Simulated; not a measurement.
# C₂H₅Cl₃OSi: a spread of methods and bases, part 2 of 2

Gaussian basis; the settings change from run to run. The steps go on from the part before.

## Step 7: B2GP-PLYP/def2-mTZVPP

Options: charge +1, multiplicity 2.

in.yaml reads:

```yaml
crystal:
  periodic: [false, false, false]
  atoms:
    - {symbol: C, position_ang: [0.609295, 1.652364, 0.870504]}
    - {symbol: C, position_ang: [-0.319718, 0.564818, 0.400933]}
    - {symbol: O, position_ang: [0.437603, -0.409012, -0.316440]}
    - {symbol: Si, position_ang: [-0.137365, -1.744982, -1.000082]}
    - {symbol: Cl, position_ang: [-1.014518, -2.952205, 0.381446]}
    - {symbol: Cl, position_ang: [1.419464, -2.702866, -1.855791]}
    - {symbol: Cl, position_ang: [-1.532850, -1.300286, -2.410845]}
    - {symbol: H, position_ang: [1.379294, 1.243928, 1.527173]}
    - {symbol: H, position_ang: [0.047696, 2.408972, 1.423058]}
    - {symbol: H, position_ang: [1.097859, 2.134276, 0.021977]}
    - {symbol: H, position_ang: [-1.095683, 0.970319, -0.256916]}
    - {symbol: H, position_ang: [-0.814278, 0.079675, 1.249082]}
basis:
  gaussian: {orbitals: def2-mTZVPP}
total_charge: 1
magnetization: {spin_polarized: true, initial_magnetization: 1}
hamiltonian: {xc: {name: B2GP-PLYP}}
output: {forces: true}
```

Started as:

```bash
> dft run in.yaml --threads 4 --pin off --events-out ev --progress --plain --max-ram 11315MiB
```

Log (excerpt; [...] marks lines left out):

```text
Functional definition: B2GP-PLYP
  name "B2GP-PLYP"
  cite "Karton, Tarnopolsky, Lamère, Schatz & Martin, J. Phys. Chem. A 112, 12868 (2008) doi:10.1021/jp801805p"
  cite "Becke, Phys. Rev. A 38, 3098 (1988) doi:10.1103/PhysRevA.38.3098"
  cite "Lee, Yang & Parr, Phys. Rev. B 37, 785 (1988) doi:10.1103/PhysRevB.37.785"
[...]
1780 factors; integrals over basis functions are off by at most 9.0e-4 eV
[...]
mean field -49608.52831202 eV, -1823.0797895984 hartree, gradient 1.3e-6 eV, S^2 0.760722; 3 other end points of the search recorded, 0 dependent functions left out
23 core orbitals not correlated: weight in the atoms' cores, before any rotation towards them, 1.000 or more for the frozen orbitals, at most 0.000 for the correlated occupied ones
reference -49608.52846089 eV, -1823.0797950694 hartree; 22, 21 occupied and 150, 151 virtual orbitals, 1780 factors
[...]
Atom 2 at     0.437603    -0.409012    -0.316440 Å, force    -0.357176     3.084201     1.891932 eV/Å
Atom 3 at    -0.137365    -1.744982    -1.000082 Å, force    -1.295053    -4.542580    -2.446421 eV/Å
Atom 4 at    -1.014518    -2.952205     0.381446 Å, force     0.308877     0.596911     0.111617 eV/Å
Atom 5 at     1.419464    -2.702866    -1.855791 Å, force    -0.116502     0.400201     0.258483 eV/Å
Atom 6 at    -1.532850    -1.300286    -2.410845 Å, force     0.358311     0.440003     0.377642 eV/Å
Atom 7 at     1.379294     1.243928     1.527173 Å, force    -0.094163     0.040617    -0.041249 eV/Å
Atom 8 at     0.047696     2.408972     1.423058 Å, force     0.020431    -0.151993    -0.093699 eV/Å
Atom 9 at     1.097859     2.134276     0.021977 Å, force    -0.071978    -0.030478     0.078186 eV/Å
Atom 10 at    -1.095683     0.970319    -0.256916 Å, force    -0.521700    -0.364489    -0.317348 eV/Å
Atom 11 at    -0.814278     0.079675     1.249082 Å, force    -0.467497    -0.535014    -0.028274 eV/Å
Dipole moment:    -0.113865     1.120620     0.684298 e Å
```

Wall time 51 s (4 threads of Arm Neoverse V2, shared host); peak memory 1.2 GiB.

Largest force 5.320 eV/Å, ⟨S²⟩ 0.761.

## Step 8: B2GP-PLYP/def2-TZVPD

Set apart from the defaults: unrestricted orbitals, coordinates scaled by 1.12, relativity set to none.

in.yaml reads:

```yaml
crystal:
  periodic: [false, false, false]
  atoms:
    - {symbol: C, position_ang: [0.682411, 1.850648, 0.974964]}
    - {symbol: C, position_ang: [-0.358084, 0.632597, 0.449045]}
    - {symbol: O, position_ang: [0.490116, -0.458093, -0.354412]}
    - {symbol: Si, position_ang: [-0.153848, -1.954380, -1.120092]}
    - {symbol: Cl, position_ang: [-1.136260, -3.306470, 0.427220]}
    - {symbol: Cl, position_ang: [1.589799, -3.027210, -2.078486]}
    - {symbol: Cl, position_ang: [-1.716792, -1.456320, -2.700146]}
    - {symbol: H, position_ang: [1.544809, 1.393200, 1.710434]}
    - {symbol: H, position_ang: [0.053419, 2.698049, 1.593825]}
    - {symbol: H, position_ang: [1.229602, 2.390389, 0.024614]}
    - {symbol: H, position_ang: [-1.227165, 1.086757, -0.287746]}
    - {symbol: H, position_ang: [-0.911992, 0.089235, 1.398972]}
basis:
  gaussian: {orbitals: def2-TZVPD}
magnetization: {spin_polarized: true, initial_magnetization: 0}
hamiltonian: {xc: {name: B2GP-PLYP}, pseudopotentials: {relativity: none}}
output: {forces: true}
```

The command is unchanged.

Log (excerpt; [...] marks lines left out):

```text
Functional definition: B2GP-PLYP
  name "B2GP-PLYP"
  cite "Karton, Tarnopolsky, Lamère, Schatz & Martin, J. Phys. Chem. A 112, 12868 (2008) doi:10.1021/jp801805p"
  cite "Becke, Phys. Rev. A 38, 3098 (1988) doi:10.1103/PhysRevA.38.3098"
  cite "Lee, Yang & Parr, Phys. Rev. B 37, 785 (1988) doi:10.1103/PhysRevB.37.785"
[...]
2187 factors; integrals over basis functions are off by at most 5.6e-4 eV
[...]
mean field -49615.92607879 eV, -1823.3516525129 hartree, gradient 8.8e-6 eV, S^2 0.000000; 0 other end points of the search recorded, 0 dependent functions left out
23 core orbitals not correlated: weight in the atoms' cores, before any rotation towards them, 1.000 or more for the frozen orbitals, at most 0.000 for the correlated occupied ones
reference -49615.92626876 eV, -1823.3516594941 hartree; 22, 22 occupied and 295, 295 virtual orbitals, 2187 factors
[...]
Atom 2 at     0.490116    -0.458093    -0.354412 Å, force    -2.567631    -1.259052    -0.267194 eV/Å
Atom 3 at    -0.153848    -1.954380    -1.120092 Å, force     0.349012     1.404892     0.766578 eV/Å
Atom 4 at    -1.136260    -3.306470     0.427220 Å, force     1.301583     1.764483    -2.102063 eV/Å
Atom 5 at     1.589799    -3.027210    -2.078486 Å, force    -2.480164     1.532382     1.366967 eV/Å
Atom 6 at    -1.716792    -1.456320    -2.700146 Å, force     2.080455    -0.717637     2.093628 eV/Å
Atom 7 at     1.544809     1.393200     1.710434 Å, force    -2.362215     1.136238    -1.991784 eV/Å
Atom 8 at     0.053419     2.698049     1.593825 Å, force     1.492603    -2.366036    -1.678647 eV/Å
Atom 9 at     1.229602     2.390389     0.024614 Å, force    -1.523637    -1.516781     2.493255 eV/Å
Atom 10 at    -1.227165     1.086757    -0.287746 Å, force     2.478519    -1.285220     1.831470 eV/Å
Atom 11 at    -0.911992     0.089235     1.398972 Å, force     1.654111     1.324068    -2.580767 eV/Å
Dipole moment:    -0.072577     0.543844     0.335345 e Å
```

Run time: 1.8 min. Hardware: 4 threads of Arm Neoverse V2, shared host; peak memory 2.3 GiB.

Largest force 3.339 eV/Å, dipole 3.09 D, ⟨S²⟩ 0.000.

## Step 9: wB97X/def2-mTZVP

Set apart from the defaults: the search for lower states set to off.

in.yaml reads:

```yaml
crystal:
  periodic: [false, false, false]
  atoms:
    - {symbol: C, position_ang: [0.609295, 1.652364, 0.870504]}
    - {symbol: C, position_ang: [-0.319718, 0.564818, 0.400933]}
    - {symbol: O, position_ang: [0.437603, -0.409012, -0.316440]}
    - {symbol: Si, position_ang: [-0.137365, -1.744982, -1.000082]}
    - {symbol: Cl, position_ang: [-1.014518, -2.952205, 0.381446]}
    - {symbol: Cl, position_ang: [1.419464, -2.702866, -1.855791]}
    - {symbol: Cl, position_ang: [-1.532850, -1.300286, -2.410845]}
    - {symbol: H, position_ang: [1.379294, 1.243928, 1.527173]}
    - {symbol: H, position_ang: [0.047696, 2.408972, 1.423058]}
    - {symbol: H, position_ang: [1.097859, 2.134276, 0.021977]}
    - {symbol: H, position_ang: [-1.095683, 0.970319, -0.256916]}
    - {symbol: H, position_ang: [-0.814278, 0.079675, 1.249082]}
basis:
  gaussian: {orbitals: def2-mTZVP}
hamiltonian: {xc: {name: wB97X}}
scf: {lower_state_search: off}
output: {forces: true}
```

Launched as before.

Log (excerpt; [...] marks lines left out):

```text
Functional definition: wB97X
  name "wB97X"
  cite "Chai & Head-Gordon, J. Chem. Phys. 128, 084106 (2008) doi:10.1063/1.2834918"
  cite "Becke, J. Chem. Phys. 107, 8554 (1997) doi:10.1063/1.475007"
[...]
  # The coefficients of nought are those of the uniform gas.
[...]
      + exact_x_lr(omega)
[...]
      + integral(e_c_pw_opposite_spin*poly(b97_u_opposite, 1, cos1, cos2, cos3, cos4))
[...]
1481 factors; integrals over basis functions are off by at most 9.5e-4 eV
437 factors; integrals over basis functions are off by at most 6.1e-6 eV
[...]
mean field -49654.56540466 eV, -1824.7716215479 hartree, gradient 3.9e-6 eV, S^2 0.000000; 0 other end points of the search recorded, 0 dependent functions left out
[...]
reference -49654.56536681 eV, -1824.7716201569 hartree; 45, 45 occupied and 120, 120 virtual orbitals, 1481 factors
Total energy: -49654.56536681 eV, -1824.7716201569 hartree
[...]
Atom 4 at    -1.014518    -2.952205     0.381446 Å, force    -0.065444    -0.085025     0.113313 eV/Å
Atom 5 at     1.419464    -2.702866    -1.855791 Å, force     0.123232    -0.097270    -0.080447 eV/Å
Atom 6 at    -1.532850    -1.300286    -2.410845 Å, force    -0.106116     0.044445    -0.105484 eV/Å
Atom 7 at     1.379294     1.243928     1.527173 Å, force    -0.022992     0.010883    -0.027266 eV/Å
Atom 8 at     0.047696     2.408972     1.423058 Å, force     0.022736    -0.016071    -0.013789 eV/Å
Atom 9 at     1.097859     2.134276     0.021977 Å, force    -0.012718    -0.021615     0.027603 eV/Å
Atom 10 at    -1.095683     0.970319    -0.256916 Å, force     0.021096    -0.004144     0.015229 eV/Å
Atom 11 at    -0.814278     0.079675     1.249082 Å, force     0.015247     0.014346    -0.016062 eV/Å
Dipole moment:    -0.076007     0.417560     0.261271 e Å
Checks for a lower state left out: stability, starts, cluster_reference, orbital_swaps, neighbouring_geometries, increment
```

Run time: 6 s. Hardware: 4 threads of Arm Neoverse V2, shared host.

Largest force 0.236 eV/Å, dipole 2.39 D.

## Step 10: wB97M-V/cc-pVTZ-DK

This run has unrestricted orbitals, high accuracy, the search for lower states set to light.

Changes to in.yaml since step 9:

```diff
@@ -16,5 +16,7 @@
 basis:
-  gaussian: {orbitals: def2-mTZVP}
-hamiltonian: {xc: {name: wB97X}}
-scf: {lower_state_search: off}
+  gaussian: {orbitals: cc-pVTZ-DK}
+magnetization: {spin_polarized: true, initial_magnetization: 0}
+hamiltonian: {xc: {name: wB97M-V}}
+accuracy: high
+scf: {lower_state_search: light}
 output: {forces: true}
```

The command is unchanged.

Log (excerpt; [...] marks lines left out):

```text
Functional definition: wB97M-V
  name "wB97M-V"
  cite "Mardirossian & Head-Gordon, J. Chem. Phys. 144, 214110 (2016) doi:10.1063/1.4952647"
  cite "Becke, J. Chem. Phys. 107, 8554 (1997) doi:10.1063/1.475007"
  cite "Vydrov & Van Voorhis, J. Chem. Phys. 133, 244103 (2010) doi:10.1063/1.3521275"
  # Of w^i u^j: cxij and so on, Table III.
[...]
  gx(w, u) = 1 - cx + cx01*u + cx10*w
  gss(w, u) = css00 + css04*u^4 + css10*w + css20*w^2 + css43*w^4*u^3
  gos(w, u) = cos00 + cos10*w + (cos20 + cos21*u)*w^2 + (cos60 + cos61*u)*w^6
[...]
      + integral(e_c_pw_mod_opposite_spin*gos(b97_w_opposite, b97_u_opposite)) + vv10(b, c)
5181 factors; integrals over basis functions are off by at most 1.6e-8 eV
647 factors; integrals over basis functions are off by at most 1.8e-9 eV
[...]
Atom 2 at     0.437603    -0.409012    -0.316440 Å, force     0.276498     0.128008     0.024292 eV/Å
Atom 3 at    -0.137365    -1.744982    -1.000082 Å, force    -0.035562    -0.072405    -0.036203 eV/Å
Atom 4 at    -1.014518    -2.952205     0.381446 Å, force    -0.095324    -0.122194     0.147381 eV/Å
Atom 5 at     1.419464    -2.702866    -1.855791 Å, force     0.162299    -0.106162    -0.092962 eV/Å
Atom 6 at    -1.532850    -1.300286    -2.410845 Å, force    -0.149533     0.050449    -0.144359 eV/Å
Atom 7 at     1.379294     1.243928     1.527173 Å, force    -0.068159     0.024914    -0.060507 eV/Å
Atom 8 at     0.047696     2.408972     1.423058 Å, force     0.048870    -0.063705    -0.046853 eV/Å
Atom 9 at     1.097859     2.134276     0.021977 Å, force    -0.044387    -0.050293     0.066561 eV/Å
Atom 10 at    -1.095683     0.970319    -0.256916 Å, force     0.068478    -0.033181     0.056608 eV/Å
Atom 11 at    -0.814278     0.079675     1.249082 Å, force     0.044428     0.042900    -0.072036 eV/Å
Dipole moment:    -0.075047     0.372743     0.234566 e Å
```

Run time: 3.3 min. Hardware: 4 threads of Arm Neoverse V2, shared host; peak memory 5 GiB.

Largest force 0.359 eV/Å, dipole 2.15 D, ⟨S²⟩ 0.000.

## Step 11: The runs in one table

```
                level  charge  multiplicity               geometry  functions  energy (eV)     time
        revPBE/6-31G*       0             3                relaxed        131   -49634.590     18 s
          wB97/6-31G*       0             1                relaxed        131   -49650.581     24 s
           BLYP/6-31G       0             1                relaxed         89   -49644.950    1.6 s
       B2PLYP/cc-pVDZ       0             3  relaxed, point charge        139   -49626.094     56 s
     wB97M-V/def2-SVP       0             3                relaxed        139   -49623.958     64 s
B2GP-PLYP/def2-mTZVPP       1             2                relaxed        195   -49620.280     51 s
 B2GP-PLYP/def2-TZVPD       0             1                 scaled        340   -49630.397  1.8 min
     wB97X/def2-mTZVP       0             1                relaxed        165   -49654.565      6 s
   wB97M-V/cc-pVTZ-DK       0             1                relaxed        296   -49787.171  3.3 min
```

## Step 12: What came out

What follows sums up all 2 parts.

| quantity | value |
| --- | --- |
| runs | 9 |
| quickest | BLYP/6-31G, 1.6 s |
| slowest | wB97M-V/cc-pVTZ-DK, 3.3 min |
| spread of total energies, same state and geometry | 142.2 eV |
| dipole, same state and geometry | 2.15 to 2.87 D |

What this shows: wB97M-V/cc-pVTZ-DK took 120 times as long as BLYP/6-31G. The jobs differ in tasks and options as well as level. Total energies at one charge and spin differ by 142 eV between levels, so only differences within one level mean anything. Some of these runs are scalar-relativistic and others not, which shifts the totals of all-electron atoms past neon by several eV an atom and more; core potentials, where a basis has them, take the core out of the total altogether. At the PBE0-D4/def2-TZVP geometry and in the same state, the sound runs without point charges leave forces up to 3.09 eV/Å (BLYP/6-31G), against 3.3 eV/Å where the atoms were moved. At that geometry and state the dipole changes by 34 % between the lowest and highest value.
